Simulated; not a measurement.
# LiSi: from a guess to a relaxed structure, part 2 of 3

Where does this trial cell of LiSi go when cell and atoms are let free?

DFT PBE, scalar-relativistic, plane waves, PAW. The steps go on from the part before.

### Step 3. A loose first relaxation

File input.yaml:

```yaml
crystal:
  lattice:
    - [7.50881296, 0.0, 0.0]
    - [0.0, 3.47455322, 0.0]
    - [0.0, 0.0, 4.36222705]
  atoms:
    - { symbol: Li, position: [0.05649999, 0.75, 0.84995002] }
    - { symbol: Li, position: [0.44350001, 0.25, 0.34995002] }
    - { symbol: Li, position: [0.55649999, 0.75, 0.65004998] }
    - { symbol: Li, position: [0.94350001, 0.25, 0.15004998] }
    - { symbol: Si, position: [0.15428299, 0.25, 0.53117698] }
    - { symbol: Si, position: [0.34571701, 0.75, 0.03117698] }
    - { symbol: Si, position: [0.65428299, 0.25, 0.96882302] }
    - { symbol: Si, position: [0.84571701, 0.75, 0.46882302] }
basis:
  ecutwfc: 420
kpoints:
  mp_grid: { grid: [2, 6, 4] }
hamiltonian:
  xc: pbe
scf:
  occupations: { method: gaussian, width: 0.1 }
  lower_state_search: "off"
output:
  forces: true
  stress: true
  eigenvalues: true
relax:
  adjacent_minimum: "off"
  f_tol: 0.04
  max_steps: 70
  cell: { stress_tol: 0.4 }
```

Run with:

```bash
$ dft run input.yaml --threads 1 --pin off --max-ram 2560MiB --backend cpu --events-out ev --progress --plain --runs-dir out
```

What it wrote:

```text
Warning: RAYON_NUM_THREADS=1 ignored (pool sized by the plan → 1); use --threads N
Engine: dft, aarch64-unknown-linux-gnu
Pseudopotentials: kind: paw
Pseudopotential: Li, paw, valence charge 3, recommended cutoff 420 eV (normal), Li.paw
Pseudopotential: Si, paw, valence charge 4, recommended cutoff 420 eV (normal), Si.paw
Functional definition: PBE
  parameter kappa = 0.804
  parameter beta = 0.06672455060314922
  exchange = pbe_x(kappa = kappa, mu = beta*pi^2/3)
  correlation = pbe_c(beta = beta)
Crystal: 8 atoms, lattice volume = 113.810 Å³
Basis set: ecut = 420 eV, 2229 PW (Γ), exchange–correlation on 108×48×60 points (8 copies of the dense FFT grid, shifted against one another)
Bands: 22, of which v1, the nominal top of the filled ones, is band 14 counted from 1 (13 counted from 0)
Symmetry: 8 space group operations
Space group: Pnma (ITA 62), of the structure as read, at distance tolerance 4.8e-5 Å
k-points: 24 of 48
Non-local potential: Li, projectors of the file, l = 0: 3, l = 1: 2, l = 2: 1
Non-local potential: Si, projectors of the file, l = 0: 2, l = 1: 2, l = 2: 2
PAW form: soft (Blöchl's): semilocal exchange-correlation on the pseudo side does not see the compensation charge
PAW one-centre angular grid: Li, 110 points (default); XC on 64 Gauss nodes
PAW one-centre angular grid: Si, 110 points (default); XC on 64 Gauss nodes
Initial density: superposition of atomic densities (neutral atoms: chi_scale 0, normalization atom), corrected by the library's trained network
Initial wavefunctions: pseudopotential atomic-orbital guess
Functional: x = pbe(κ = 0.804, μ = 0.2195149727645171), c = pbe(β = 0.06672455060314922)
SCF iter   1: F=—  HF=-3357.058701 eV  |F-HF|=—  |Δ(HF+E_count)|=         —  Δρ=2.16e-3  dr2=8.20e-3  ethr=1.77e-3  ⟨swp⟩=6.5  Hψ=2968  notcnv=0  defer=2
preconditioner: auto → Kerker (q_TF=auto, 2.160 Å⁻¹)  [metal: Δε(μ)=0.075 eV  Ē_g=6.969 eV  σ=0.100 eV  W_gap=0.38  n_scr=16 (ndim 8)  ℏωp=15.6 eV  f_vac=0.000  D(μ)=6.19/eV (n_scr^D=60)]
SCF iter   2: F=—  HF=-3357.057757 eV  |F-HF|=—  |Δ(HF+E_count)|=   9.45e-4  Δρ=1.23e-3  dr2=2.57e-3  ethr=2.93e-5  ⟨swp⟩=1.0  Hψ=721  notcnv=0  defer=2
SCF iter   3: F=—  HF=-3357.057608 eV  |F-HF|=—  |Δ(HF+E_count)|=   1.48e-4  Δρ=1.62e-4  dr2=3.76e-5  ethr=9.18e-6  ⟨swp⟩=2.2  Hψ=673  notcnv=0  defer=2
SCF iter   4: F=—  HF=-3357.057684 eV  |F-HF|=—  |Δ(HF+E_count)|=   7.62e-5  Δρ=4.76e-5  dr2=3.18e-6  ethr=1.34e-7  ⟨swp⟩=2.4  Hψ=701  notcnv=0  defer=2
iter 5 did not close the SCF: its close was put off for the readings that it lacked (scf_convergence_deferred on its scf_iter line)
SCF iter   5: F=-3357.057684 eV  HF=-3357.057684 eV  |F-HF|=5.53e-9  |Δ(HF+E_count)|=   5.97e-8  Δρ=7.16e-6  dr2=6.72e-8  ethr=1.14e-8  ⟨swp⟩=2.0  Hψ=722  notcnv=0  defer=2
SCF iter   6: F=-3357.057684 eV  HF=-3357.057684 eV  |F-HF|=3.84e-10  |Δ(HF+E_count)|=   2.58e-9  Δρ=1.59e-6  dr2=2.96e-9  ethr=2.40e-10  ⟨swp⟩=6.0  Hψ=2345  notcnv=0
SCF 1 converged in 6 iterations: F = -3357.057684 eV  dr2 = 2.96e-9
relax step   1: F+E_penalty+E_count = -3357.05768438 eV  Δ(F+E_penalty+E_count) = +0.000e0 eV  max|allowed force component| = 1.022e0 eV/Å  Δτ_max = 0.0000 Å  P = +8.981 GPa  Ω = 113.810 Å³  (6 SCF iters, dr2 threshold 1.00e-7 eV, accepted)
Crystal: 8 atoms, lattice volume = 122.832 Å³
Basis set: ecut = 420 eV, 2411 PW (Γ), exchange–correlation on 108×48×60 points (8 copies of the dense FFT grid, shifted against one another)
Initial density: handed on by an earlier stage of this run
Initial wavefunctions: those handed on with the density
iter 1 solved again at ethr=2.32e-4 eV; its pass at ethr=3.10e-3 eV (dr2=6.50e-2 eV) is discarded
SCF iter   1: F=—  HF=-3358.049998 eV  |F-HF|=—  |Δ(HF+E_count)|=         —  Δρ=6.29e-3  dr2=6.61e-2  ethr=2.32e-4  ⟨swp⟩=1.0  Hψ=3211  notcnv=0
preconditioner: auto → Kerker (q_TF=auto, 2.132 Å⁻¹)  [metal: Δε(μ)=0.055 eV  Ē_g=6.762 eV  σ=0.100 eV  W_gap=0.30  n_scr=16 (ndim 8)  ℏωp=15.0 eV  f_vac=0.000  D(μ)=6.11/eV (n_scr^D=56)]
SCF iter   2: F=—  HF=-3358.039623 eV  |F-HF|=—  |Δ(HF+E_count)|=   1.04e-2  Δρ=3.79e-3  dr2=2.51e-2  ethr=2.32e-4  ⟨swp⟩=1.0  Hψ=528  notcnv=0
SCF iter   3: F=—  HF=-3358.033795 eV  |F-HF|=—  |Δ(HF+E_count)|=   5.83e-3  Δρ=4.57e-4  dr2=4.42e-4  ethr=8.96e-5  ⟨swp⟩=2.5  Hψ=741  notcnv=0
SCF iter   4: F=—  HF=-3358.033707 eV  |F-HF|=—  |Δ(HF+E_count)|=   8.77e-5  Δρ=9.20e-5  dr2=1.19e-5  ethr=1.58e-6  ⟨swp⟩=2.7  Hψ=888  notcnv=0
SCF iter   5: F=—  HF=-3358.033699 eV  |F-HF|=—  |Δ(HF+E_count)|=   7.69e-6  Δρ=3.63e-5  dr2=1.73e-6  ethr=2.86e-9  ⟨swp⟩=7.8  Hψ=2692  notcnv=0
SCF iter   6: F=-3358.033700 eV  HF=-3358.033699 eV  |F-HF|=3.22e-8  |Δ(HF+E_count)|=   8.17e-8  Δρ=8.63e-6  dr2=8.82e-8  ethr=2.86e-9  ⟨swp⟩=4.5  Hψ=1763  notcnv=0
SCF 2 converged in 6 iterations: F = -3358.033700 eV  dr2 = 8.82e-8
relax step   2: F+E_penalty+E_count = -3358.03369952 eV  Δ(F+E_penalty+E_count) = -9.760e-1 eV  max|allowed force component| = 8.190e-1 eV/Å  Δτ_max = 0.0905 Å  P = +3.446 GPa  Ω = 122.832 Å³  energy of the carried Pulay correction = -7.578e-4 eV  (6 SCF iters, dr2 threshold 8.00e-7 eV, accepted)
Crystal: 8 atoms, lattice volume = 129.873 Å³
Basis set: ecut = 420 eV, 2541 PW (Γ), exchange–correlation on 108×48×60 points (8 copies of the dense FFT grid, shifted against one another)
iter 1 solved again at ethr=2.29e-4 eV; its pass at ethr=3.10e-3 eV (dr2=6.41e-2 eV) is discarded
SCF iter   1: F=—  HF=-3358.961870 eV  |F-HF|=—  |Δ(HF+E_count)|=         —  Δρ=6.81e-3  dr2=6.50e-2  ethr=2.29e-4  ⟨swp⟩=1.9  Hψ=3563  notcnv=0
preconditioner: auto → Kerker (q_TF=auto, 2.113 Å⁻¹)  [metal: Δε(μ)=0.047 eV  Ē_g=6.766 eV  σ=0.100 eV  W_gap=0.25  n_scr=16 (ndim 8)  ℏωp=14.6 eV  f_vac=0.000  D(μ)=4.46/eV (n_scr^D=36)]
SCF iter   2: F=—  HF=-3358.953952 eV  |F-HF|=—  |Δ(HF+E_count)|=   7.92e-3  Δρ=4.05e-3  dr2=2.35e-2  ethr=2.29e-4  ⟨swp⟩=1.0  Hψ=528  notcnv=0
SCF iter   3: F=—  HF=-3358.950368 eV  |F-HF|=—  |Δ(HF+E_count)|=   3.58e-3  Δρ=5.18e-4  dr2=5.84e-4  ethr=8.38e-5  ⟨swp⟩=2.1  Hψ=731  notcnv=0
SCF iter   4: F=—  HF=-3358.950280 eV  |F-HF|=—  |Δ(HF+E_count)|=   8.76e-5  Δρ=1.03e-4  dr2=1.46e-5  ethr=2.08e-6  ⟨swp⟩=2.5  Hψ=871  notcnv=0
SCF iter   5: F=—  HF=-3358.950273 eV  |F-HF|=—  |Δ(HF+E_count)|=   7.45e-6  Δρ=3.80e-5  dr2=1.98e-6  ethr=5.22e-8  ⟨swp⟩=2.9  Hψ=839  notcnv=0
SCF iter   6: F=-3358.950273 eV  HF=-3358.950273 eV  |F-HF|=3.53e-8  |Δ(HF+E_count)|=   5.15e-7  Δρ=9.16e-6  dr2=1.18e-7  ethr=2.86e-9  ⟨swp⟩=6.6  Hψ=2488  notcnv=0
SCF 3 converged in 6 iterations: F = -3358.950273 eV  dr2 = 1.18e-7
relax step   3: F+E_penalty+E_count = -3358.95027320 eV  Δ(F+E_penalty+E_count) = -9.166e-1 eV  max|allowed force component| = 1.161e0 eV/Å  Δτ_max = 0.1324 Å  P = +0.418 GPa  Ω = 129.873 Å³  energy of the carried Pulay correction = -1.310e-3 eV  (6 SCF iters, dr2 threshold 8.00e-7 eV, accepted)
[... from here on, the SCF cycles and remarks between the steps are left out ...]
relax step   4: F+E_penalty+E_count = -3359.98815399 eV  Δ(F+E_penalty+E_count) = -1.038e0 eV  max|allowed force component| = 1.179e0 eV/Å  Δτ_max = 0.2000 Å  P = -0.359 GPa  Ω = 137.631 Å³  energy of the carried Pulay correction = -1.884e-3 eV  (6 SCF iters, dr2 threshold 8.00e-7 eV, accepted)
relax step   5: F+E_penalty+E_count = -3360.38612667 eV  Δ(F+E_penalty+E_count) = -3.980e-1 eV  max|allowed force component| = 4.471e-1 eV/Å  Δτ_max = 0.1947 Å  P = +1.042 GPa  Ω = 143.068 Å³  energy of the carried Pulay correction = -2.265e-3 eV  (6 SCF iters, dr2 threshold 8.00e-7 eV, accepted)
relax step   6: F+E_penalty+E_count = -3360.63329891 eV  Δ(F+E_penalty+E_count) = -2.472e-1 eV  max|allowed force component| = 3.766e-1 eV/Å  Δτ_max = 0.0625 Å  P = +1.178 GPa  Ω = 143.221 Å³  energy of the carried Pulay correction = -2.276e-3 eV  (5 SCF iters, dr2 threshold 8.00e-7 eV, accepted)
relax step   7: F+E_penalty+E_count = -3361.07232496 eV  Δ(F+E_penalty+E_count) = -4.390e-1 eV  max|allowed force component| = 3.227e-1 eV/Å  Δτ_max = 0.1273 Å  P = +1.381 GPa  Ω = 144.774 Å³  energy of the carried Pulay correction = -2.382e-3 eV  (6 SCF iters, dr2 threshold 8.00e-7 eV, accepted)
relax step   8: F+E_penalty+E_count = -3361.48823786 eV  Δ(F+E_penalty+E_count) = -4.159e-1 eV  max|allowed force component| = 3.102e-1 eV/Å  Δτ_max = 0.1026 Å  P = +0.888 GPa  Ω = 147.106 Å³  energy of the carried Pulay correction = -2.538e-3 eV  (6 SCF iters, dr2 threshold 8.00e-7 eV, accepted)
relax step   9: F+E_penalty+E_count = -3361.95377409 eV  Δ(F+E_penalty+E_count) = -4.655e-1 eV  max|allowed force component| = 4.698e-1 eV/Å  Δτ_max = 0.0867 Å  P = -0.155 GPa  Ω = 148.239 Å³  energy of the carried Pulay correction = -2.613e-3 eV  (6 SCF iters, dr2 threshold 8.00e-7 eV, accepted)
relax step  10: F+E_penalty+E_count = -3362.53233681 eV  Δ(F+E_penalty+E_count) = -5.786e-1 eV  max|allowed force component| = 3.398e-1 eV/Å  Δτ_max = 0.0996 Å  P = -0.892 GPa  Ω = 146.189 Å³  energy of the carried Pulay correction = -2.477e-3 eV  (5 SCF iters, dr2 threshold 8.00e-7 eV, accepted)
relax step  11: F+E_penalty+E_count = -3362.84167360 eV  Δ(F+E_penalty+E_count) = -3.093e-1 eV  max|allowed force component| = 2.930e-1 eV/Å  Δτ_max = 0.1012 Å  P = -0.654 GPa  Ω = 140.913 Å³  energy of the carried Pulay correction = -2.116e-3 eV  (5 SCF iters, dr2 threshold 8.00e-7 eV, accepted)
relax step  12: F+E_penalty+E_count = -3362.90296802 eV  Δ(F+E_penalty+E_count) = -6.129e-2 eV  max|allowed force component| = 9.288e-2 eV/Å  Δτ_max = 0.0963 Å  P = -0.022 GPa  Ω = 138.928 Å³  energy of the carried Pulay correction = -1.976e-3 eV  (6 SCF iters, dr2 threshold 8.00e-7 eV, accepted)
relax step  13: F+E_penalty+E_count = -3362.90304068 eV  Δ(F+E_penalty+E_count) = -7.266e-5 eV  max|allowed force component| = 9.740e-2 eV/Å  Δτ_max = 0.0011 Å  P = +0.041 GPa  Ω = 138.760 Å³  energy of the carried Pulay correction = -1.964e-3 eV  (3 SCF iters, dr2 threshold 6.52e-7 eV, accepted)
relax step  14: F+E_penalty+E_count = -3362.90538420 eV  Δ(F+E_penalty+E_count) = -2.344e-3 eV  max|allowed force component| = 6.373e-2 eV/Å  Δτ_max = 0.0169 Å  P = -0.066 GPa  Ω = 138.449 Å³  energy of the carried Pulay correction = -1.942e-3 eV  (6 SCF iters, dr2 threshold 5.93e-7 eV, accepted)
relax step  15: F+E_penalty+E_count = -3362.90623656 eV  Δ(F+E_penalty+E_count) = -8.524e-4 eV  max|allowed force component| = 7.607e-3 eV/Å  Δτ_max = 0.0100 Å  P = +0.008 GPa  Ω = 138.599 Å³  energy of the carried Pulay correction = -1.953e-3 eV  (6 SCF iters, dr2 threshold 2.54e-7 eV, accepted)
relax step  16: F+E_penalty+E_count = -3362.93182418 eV  Δ(F+E_penalty+E_count) = -2.559e-2 eV  max|allowed force component| = 5.258e-3 eV/Å  Δτ_max = 0.0000 Å  P = +0.182 GPa  Ω = 138.599 Å³  stress off target by 4.53e-1 GPa  SCF on the basis re-selected at this cell (its energy is not comparable with the rows above)  (6 SCF iters)
relax step  17: F+E_penalty+E_count = -3362.93325809 eV  Δ(F+E_penalty+E_count) = -1.434e-3 eV  max|allowed force component| = 2.637e-3 eV/Å  Δτ_max = 0.0057 Å  P = +0.000 GPa  Ω = 139.256 Å³  energy of the carried Pulay correction = -5.735e-5 eV  (6 SCF iters, dr2 threshold 5.13e-7 eV, accepted)
iter 1 solved again at ethr=1.81e-7 eV; its pass at ethr=3.10e-3 eV (dr2=5.07e-5 eV) is discarded
SCF iter   1: F=—  HF=-3362.933247 eV  |F-HF|=—  |Δ(HF+E_count)|=         —  Δρ=2.24e-5  dr2=2.71e-8  ethr=1.81e-7  ⟨swp⟩=2.6  Hψ=4243  notcnv=0
eigensolver tolerance schedule: the retry pair's looser diagonalisation over-reported the residual by 1868.70 of it (diagonalisation noise at 0.12 of the residual, at the tolerance the schedule requests for it); recorded, not acted on — ethr = c·dr2/N_el stays at c = 1.0e-1
preconditioner: auto → Resta (q_TF=auto, 2.088 Å⁻¹)  ε∞=4.7  [insulator: Δε(μ)=0.102 eV  Ē_g=7.318 eV  σ=0.100 eV  W_gap=0.53  n_scr=22 (ndim 8)  ℏωp=14.1 eV  f_vac=0.000  D(μ)=2.20/eV (n_scr^D=10)  ε∞_Penn≈4.7]
SCF iter   2: F=—  HF=-3362.933314 eV  |F-HF|=—  |Δ(HF+E_count)|=   6.65e-5  Δρ=1.13e-5  dr2=5.62e-9  ethr=9.69e-11  ⟨swp⟩=3.0  Hψ=960  notcnv=0
iter 3 did not close the SCF: its close was put off for the readings that it lacked (scf_convergence_deferred on its scf_iter line)
SCF iter   3: F=-3362.933316 eV  HF=-3362.933315 eV  |F-HF|=3.77e-7  |Δ(HF+E_count)|=   1.54e-6  Δρ=5.02e-6  dr2=1.31e-9  ethr=2.01e-11  ⟨swp⟩=2.4  Hψ=859  notcnv=0
iter 4 did not close the SCF: its close was put off for the readings that it lacked (scf_convergence_deferred on its scf_iter line)
SCF iter   4: F=-3362.933316 eV  HF=-3362.933316 eV  |F-HF|=4.27e-11  |Δ(HF+E_count)|=   3.77e-7  Δρ=1.56e-7  dr2=3.18e-11  ethr=4.67e-12  ⟨swp⟩=3.0  Hψ=899  notcnv=0
iter 5 did not close the SCF: its close was put off for the readings that it lacked (scf_convergence_deferred on its scf_iter line)
SCF iter   5: F=-3362.933316 eV  HF=-3362.933316 eV  |F-HF|=4.55e-12  |Δ(HF+E_count)|=  4.23e-11  Δρ=6.24e-8  dr2=5.59e-12  ethr=1.00e-12  ⟨swp⟩=1.0  Hψ=528  notcnv=0
iter 6 did not close the SCF: its close was put off for the readings that it lacked (scf_convergence_deferred on its scf_iter line)
SCF iter   6: F=-3362.933316 eV  HF=-3362.933316 eV  |F-HF|=4.55e-13  |Δ(HF+E_count)|=  5.00e-12  Δρ=2.41e-8  dr2=7.27e-13  ethr=1.00e-12  ⟨swp⟩=1.0  Hψ=528  notcnv=0
SCF iter   7: F=-3362.933316 eV  HF=-3362.933316 eV  |F-HF|=4.55e-13  |Δ(HF+E_count)|=  1.36e-12  Δρ=5.75e-9  dr2=3.65e-14  ethr=1.00e-12  ⟨swp⟩=1.2  Hψ=1194  notcnv=0
SCF 18 converged in 7 iterations: F = -3362.933316 eV  dr2 = 3.65e-14
relax step  18: F+E_penalty+E_count = -3362.93331560 eV  Δ(F+E_penalty+E_count) = -5.751e-5 eV  max|allowed force component| = 2.634e-3 eV/Å  Δτ_max = 0.0000 Å  P = +0.000 GPa  Ω = 139.256 Å³  stress off target by 6.52e-2 GPa  SCF on the basis re-selected at this cell (its energy is not comparable with the rows above)  (7 SCF iters)
basis re-selected at this cell: Δ(F+E_penalty+E_count) = -5.751e-5 eV, ΔP = +0.000 GPa vs the last step (what re-selecting the basis moved, of the pressure what is left beyond the Pulay correction that the steps carried, after the strain that the cell walked since its last selection, with what the two solves' SCF thresholds leave and, on support functions, any second-order correction that the steps lacked; it is no measure of the basis error at this ecutwfc). This SCF's stress stands 6.52e-2 GPa from its target on what of the cell is left free (relax.cell.stress_tol is 4.00e-1 GPa) and its largest allowed force component is 2.63e-3 eV/Å (relax.f_tol is 4.00e-2 eV/Å): within both
SCF converged after 7 iterations
Free energy (F): -3362.933316 eV
Harris-Foulkes:  -3362.933316 eV  (|F-HF|=4.55e-13)
Internal energy: -3362.922319 eV  (E = F + TS)
E sigma→0 (E₀):  -3362.927817 eV
Entropy (-TS):   -0.010997 eV (-1.375 meV/atom)
Fermi energy:    4.065461 eV
--- Per-component energies (eV) ---
  E_band       = -329.298622
  E_kinetic    = 244.473012
  E_local      = -588.676490  (includes V_loc(G=0)·N_el)
  E_nonlocal   = -28.206205
  E_hartree    = 171.680687
  E_xc         = -262.262081
  E_vxc        = -240.283432  (∫ρ·V_xc dr)
  E_paw        = -2134.359377  (= ΣΔE_a)
  E_vpaw       = -59.966955  (= ΣTr[D̂ρ^β])
  E_aug_tail   = 0.000075  (compensation charges beyond the density's cutoff)
  E_ewald      = -765.571941
  E_smearing   = -0.010997  (= −TS)
  E_closure    = -0.000000  (closes the sum)
  Σ components = -3362.933316   (vs F -3362.933316, Δ=0.00e0)
--- Forces (eV/Å), atoms counted from 1 ---
  atom   1  Li     0.00263389     0.00000000    -0.00044680
  atom   2  Li    -0.00263389     0.00000000    -0.00044680
  atom   3  Li     0.00263389     0.00000000     0.00044680
  atom   4  Li    -0.00263389     0.00000000     0.00044680
  atom   5  Si     0.00178505     0.00000000     0.00035162
  atom   6  Si    -0.00178505     0.00000000     0.00035162
  atom   7  Si     0.00178505     0.00000000    -0.00035162
  atom   8  Si    -0.00178505     0.00000000    -0.00035162
  max |Σ_I F_I| component: 4.34e-19 eV/Å
--- Stress (GPa, compression-positive) ---
        0.065248       0.000000       0.000000
        0.000000      -0.015817       0.000000
        0.000000       0.000000      -0.048686
  P = ⅓ Tr σ = 0.0002 GPa (0.002 kbar)
--- Band table (eV; the first three rows and the last of 24) ---
  k-point 0: bands = ["-41.6128", "-41.6096", "-41.6080", "-41.6049", "-6.0253", "-5.7339", "-1.6069", "0.5586", "2.1274", "2.5284", "2.8115", "3.0644", "3.1016", "5.8427", "6.1848", "6.2314", "6.4090", "6.6058", "6.9129", "7.6738", "8.3325", "9.7862"]
  k-point 1: bands = ["-41.6122", "-41.6100", "-41.6075", "-41.6053", "-5.8040", "-5.5734", "-1.2415", "0.4456", "1.0396", "1.3268", "2.6841", "3.0493", "3.2743", "4.8404", "5.3573", "6.4650", "6.7678", "6.7859", "8.1356", "9.3965", "9.6883", "9.9321"]
  k-point 2: bands = ["-41.6110", "-41.6110", "-41.6063", "-41.6063", "-5.4677", "-5.4677", "-0.3133", "-0.3133", "0.1676", "0.1676", "3.4015", "3.4015", "3.9145", "3.9145", "4.9674", "4.9674", "6.7318", "6.7318", "9.2605", "9.2605", "9.3174", "9.3174"]
  k-point 23: bands = ["-41.6080", "-41.6080", "-41.6080", "-41.6080", "-2.9536", "-2.9536", "-2.9536", "-2.9536", "1.8776", "1.8776", "1.8776", "1.8776", "2.6753", "2.6753", "2.6753", "2.6753", "6.7095", "6.7095", "6.7095", "6.7095", "10.1383", "10.1383"]
--- Relaxed structure (16 steps of the walk, 16 accepted, 2 SCFs on fresh bases) ---
  F+E_penalty+E_count = -3362.93331560 eV   max|allowed force component| = 2.634e-3 eV/Å   (the final SCF, on the basis selected at the relaxed cell)
  cell:  # Å, volume = 139.2557 Å³
    - [9.255006652671106, 0.0, 0.0]
    - [0.0, 3.696389579973808, 0.0]
    - [0.0, 0.0, 4.070600209370307]
  atoms:
    - { symbol: Li, position: [0.13769247874941337, 0.75, 1.000057432133942] }
    - { symbol: Li, position: [0.3623075212505866, 0.24999999999999997, 0.500057432133942] }
    - { symbol: Li, position: [0.6376924787494131, 0.75, 0.4999425678660579] }
    - { symbol: Li, position: [0.8623075212505867, 0.24999999999999997, -5.743213394209728e-5] }
    - { symbol: Si, position: [0.07638262763983364, 0.24999999999999997, 0.4999876689678621] }
    - { symbol: Si, position: [0.42361737236016617, 0.75, -1.2331032137746878e-5] }
    - { symbol: Si, position: [0.5763826276398337, 0.24999999999999997, 1.0000123310321378] }
    - { symbol: Si, position: [0.9236173723601663, 0.75, 0.5000123310321377] }
```

Run time: 74 s. Hardware: 1 thread of Arm Neoverse V2, shared host; peak memory 0.38 GiB.

The steps of the relaxation:

| step | E - E(step 1) (eV/cell) | largest force component (eV/Å) | pressure (GPa) | volume (Å³) |
| --- | --- | --- | --- | --- |
| 1 | 0.0000 | 1.0220 | 8.98 | 113.81 |
| 2 | -0.9760 | 0.8190 | 3.45 | 122.83 |
| 3 | -1.8926 | 1.1613 | 0.42 | 129.87 |
| 4 | -2.9305 | 1.1787 | -0.36 | 137.63 |
| 5 | -3.3284 | 0.4471 | 1.04 | 143.07 |
| 6 | -3.5756 | 0.3766 | 1.18 | 143.22 |
| 7 | -4.0146 | 0.3227 | 1.38 | 144.77 |
| 8 | -4.4306 | 0.3102 | 0.89 | 147.11 |
| 9 | -4.8961 | 0.4698 | -0.16 | 148.24 |
| 10 | -5.4747 | 0.3398 | -0.89 | 146.19 |
| 11 | -5.7840 | 0.2930 | -0.65 | 140.91 |
| 12 | -5.8453 | 0.0929 | -0.02 | 138.93 |
| 13 | -5.8454 | 0.0974 | 0.04 | 138.76 |
| 14 | -5.8477 | 0.0637 | -0.07 | 138.45 |
| 15 | -5.8486 | 0.0076 | 0.01 | 138.60 |
| 16 | -5.8741 | 0.0053 | 0.18 | 138.60 |
| 17 | -5.8756 | 0.0026 | 0.00 | 139.26 |
| 18 | -5.8756 | 0.0026 | 0.00 | 139.26 |

Step 1 is the start. Steps 16, 18 each repeat the geometry before them on a plane-wave basis chosen anew, so the energy can jump there without any move.

|  | before | after | change |
| --- | --- | --- | --- |
| a (Å) | 7.509 | 9.255 | +23.3 % |
| b (Å) | 3.475 | 3.696 | +6.4 % |
| c (Å) | 4.362 | 4.071 | -6.7 % |
| volume (Å³/atom) | 14.23 | 17.41 | +22.4 % |
| shortest distance (Å) | 2.295 | 2.327 | +1.4 % |
| space group (0.01 Å) | Pnma | Cmcm | changed |

(Continued in part 3 of 3.)
